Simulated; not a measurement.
# TaAl2: what a guessed cell relaxes into, part 2 of 4

The task: take a trial cell of TaAl2 to zero force and stress, then test the end with a random kick.

DFT PBE, scalar-relativistic, plane waves, PAW. Earlier steps stand in the parts before.

## 5. Changing settings: ecutwfc 40.4 Ry, xc revpbe

Contents of input.yaml:

```yaml
crystal:
  lattice:
    - [2.8278210859, 0.0, 0.0]
    - [0.0, 2.8278210859, 0.0]
    - [0.0, 0.0, 6.749827519]
  atoms:
    - { symbol: Ta, position: [0.0, 0.0, 0.0] }
    - { symbol: Al, position: [0.5, 0.5, 0.6935861565] }
    - { symbol: Al, position: [0.5, 0.5, 0.3064138435] }
basis:
  ecutwfc: "40.4 Ry"
kpoints:
  mp_grid: { grid: [16, 16, 8] }
hamiltonian:
  xc: revpbe
scf:
  occupations: { method: gaussian, width: 0.1 }
output:
  forces: true
  eigenvalues: true
  stress: true
```

The run is started by

```sh
dft run input.yaml --threads 1 --pin off --max-ram 2560MiB --backend cpu --events-out ev --progress --plain --runs-dir out
```

The log of the run, cut to the lines that bear on the results:

```text
Warning: RAYON_NUM_THREADS=1 ignored (pool sized by the plan → 1); use --threads N
[...]
Pseudopotentials: kind: paw
Pseudopotential: Ta, paw, valence charge 13, recommended cutoff 420 eV (normal), Ta.paw
Pseudopotential: Al, paw, valence charge 3, recommended cutoff 420 eV (normal), Al.paw
Functional definition: revPBE
[...]
Crystal: 3 atoms, lattice volume = 53.975 Å³
[...]
  atom   3  Al     0.00000000     0.00000000     0.02863314
[...]
--- Stress (GPa, compression-positive) ---
        1.530949       0.000000       0.000000
        0.000000       1.530949       0.000000
        0.000000       0.000000       1.769080
  P = ⅓ Tr σ = 1.6103 GPa (16.103 kbar)
--- Band table (eV; the first three rows and the last of 225) ---
  k-point 0: bands = ["-56.7597", "-23.4130", "-22.8370", "-22.8370", "1.1647", "4.3223", "4.9737", "8.4893", "9.5831", "13.4161", "13.4161", "14.2998", "16.2112", "18.8859"]
[...]
```

Run time: 9.3 s. Hardware: 1 thread of Intel Xeon Platinum 8375C at 2.90GHz (Ice Lake), shared host; peak memory 0.52 GiB.

| run | ending | energy change | pressure (GPa) | gap (eV) | force (eV/Å) | cycles | time |
| --- | --- | --- | --- | --- | --- | --- | --- |
| step 4 | converged | - | 0.0 | 0.00 | 0.01 | - | 32 s |
| variant | converged | not comparable | 1.6 | 0.00 | 0.03 | 6 | 9.3 s |

Total energies don't compare across a change of functional; the pressure goes from 0.0 to 1.6 GPa and the largest force goes from 0.01 to 0.03 eV/Å. The cutoff changed too.

## 6. Kick test: the unmoved cell on a coarse mesh

Contents of input.yaml:

```yaml
crystal:
  lattice:
    - [2.8278210859, 0.0, 0.0]
    - [0.0, 2.8278210859, 0.0]
    - [0.0, 0.0, 13.4996550381]
  atoms:
    - { symbol: Ta, position: [0.0, 0.0, 0.0] }
    - { symbol: Ta, position: [0.0, 0.0, 0.5] }
    - { symbol: Al, position: [0.5, 0.5, 0.3467930782] }
    - { symbol: Al, position: [0.5, 0.5, 0.8467930782] }
    - { symbol: Al, position: [0.5, 0.5, 0.1532069218] }
    - { symbol: Al, position: [0.5, 0.5, 0.6532069218] }
basis:
  ecutwfc: 420
kpoints:
  mp_grid: { grid: [8, 8, 2] }
hamiltonian:
  xc: pbe
scf:
  occupations: { method: gaussian, width: 0.2 }
  lower_state_search: "off"
output:
  forces: true
  stress: true
  eigenvalues: true
```

The run is started by

```sh
dft run input.yaml --threads 1 --pin off --max-ram 2560MiB --backend cpu --events-out ev --progress --plain --runs-dir out
```

The log of the run, cut to the lines that bear on the results:

```text
[...]
SCF converged after 6 iterations
Free energy (F): -22015.406059 eV
[...]
E sigma→0 (E₀):  -22015.376835 eV
Entropy (-TS):   -0.058448 eV (-9.741 meV/atom)
Fermi energy:    10.709620 eV
[...]
--- Forces (eV/Å), atoms counted from 1 ---
  atom   1  Ta    -0.00000000    -0.00000000    -0.00000000
  atom   2  Ta    -0.00000000    -0.00000000    -0.00000000
  atom   3  Al     0.00000000    -0.00000000     0.04689829
  atom   4  Al     0.00000000    -0.00000000     0.04689829
  atom   5  Al     0.00000000     0.00000000    -0.04689829
  atom   6  Al     0.00000000     0.00000000    -0.04689829
[...]
--- Stress (GPa, compression-positive) ---
        0.126813       0.000000       0.000000
        0.000000       0.126813       0.000000
        0.000000       0.000000      -0.302750
  P = ⅓ Tr σ = -0.0164 GPa (-0.164 kbar)
--- Band table (eV; the first three rows and the last of 30) ---
[... band rows left out ...]
[...]
```

Wall time 5.5 s (1 thread of Intel Xeon Platinum 8375C at 2.90GHz (Ice Lake), shared host); peak memory 0.39 GiB.

The cell holds 6 atoms, 2 times the relaxed one.

(Continued in part 3 of 4.)
